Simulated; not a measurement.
# In3GaN4: the cost of one run

Method: DFT PBE, scalar-relativistic, plane waves, PAW.

18 further runs of the same task are left out: 2 that didn't finish, 16 set aside as unsound or not needed. Runs told in other sessions of the task aren't counted.

## (1) The system as given

It takes space group P3m1 (No. 156, trigonal). Conventional cell: a = 3.491 Å, b = 3.491 Å, c = 11.367 Å, α = 90.00°, β = 90.00°, γ = 120.00°. Around In (site symmetry 3m) lie 4 N at 2.16 to 2.18 Å. In (site symmetry 3m) is surrounded by 4 N at 2.15 to 2.18 Å. In (site symmetry 3m) has 4 N at 2.16 to 2.20 Å in its first shell of neighbours. Ga (site symmetry 3m) is surrounded by 4 N at 1.95 to 2.09 Å. N (site symmetry 3m) has 1 Ga at 1.95 Å and 3 In at 2.15 Å in its first shell of neighbours. Around N (site symmetry 3m) lie 4 In at 2.16 to 2.18 Å. Around N (site symmetry 3m) lie 3 Ga at 2.09 Å and 1 In at 2.20 Å.

Coordinates:

```
In Ga N
1.0
     3.49095    0.00000    0.00000
    -1.74548    3.02325    0.00000
     0.00000    0.00000   11.36721
In Ga N
3 1 4
Direct
  0.00000 0.00000 0.74951
  0.33333 0.66667 0.00876
  0.33333 0.66667 0.49010
  0.00000 0.00000 0.24658
  0.00000 0.00000 0.07485
  0.00000 0.00000 0.55777
  0.33333 0.66667 0.29625
  0.33333 0.66667 0.81697
```

It goes back to an entry of the Materials Project, which need not be the stable form.

It is the result of an earlier relaxation at this level (volume 15.00 Å³/atom; gap on the mesh: none (metal)).

## (2) What is varied

Atoms count from 1 in the order of the input.

The energy is mapped over a free internal coordinate and the cell.

The axes are (1) shift of N5 along [0 0 1], its symmetry partners moved as symmetry demands (measured in the relaxed cell): 7 values from −0.234 Å; (2) c/a of the conventional cell at fixed volume: 7 values from 2.996 to 3.517.

Nothing else is relaxed (all other coordinates fixed). Energies count from the relaxed crystal. Points are written as (first, second).

## (3) Grid point (−0.234 Å, 3.169)

input.yaml

```yaml
crystal:
  lattice:
    - [3.5225308011, 0.0, 0.0]
    - [-1.7612654006, 3.0506011594, 0.0]
    - [0.0, 0.0, 11.164309121]
  atoms:
    - { symbol: In, position: [0.0, 0.0, 0.7495134057] }
    - { symbol: In, position: [0.3333333333, 0.6666666667, 0.0087550243] }
    - { symbol: In, position: [0.3333333333, 0.6666666667, 0.4900978247] }
    - { symbol: Ga, position: [0.0, 0.0, 0.2465822791] }
    - { symbol: "N", position: [0.0, 0.0, 0.0542656047] }
    - { symbol: "N", position: [0.0, 0.0, 0.5577699742] }
    - { symbol: "N", position: [0.3333333333, 0.6666666667, 0.296253527] }
    - { symbol: "N", position: [0.3333333333, 0.6666666667, 0.8169748395] }
basis:
  ecutwfc: 520.0
kpoints:
  mp_grid: { grid: [15, 15, 4] }
hamiltonian:
  xc: pbe
  pseudopotentials: { kind: paw, paw: { folder: soft_1 } }
scf:
  occupations: { method: gaussian, width: 0.15 }
output:
  forces: true
  stress: true
  eigenvalues: true
```

The run is started by

```console
$ dft run input.yaml --threads 4 --pin off --max-ram 8192MiB --backend cpu --events-out ev --progress --plain --runs-dir out
```

Q: Estimate wall time and peak memory on 4 threads of Arm Neoverse V1, shared host.

About 29 s, with a peak of 0.8 GiB.
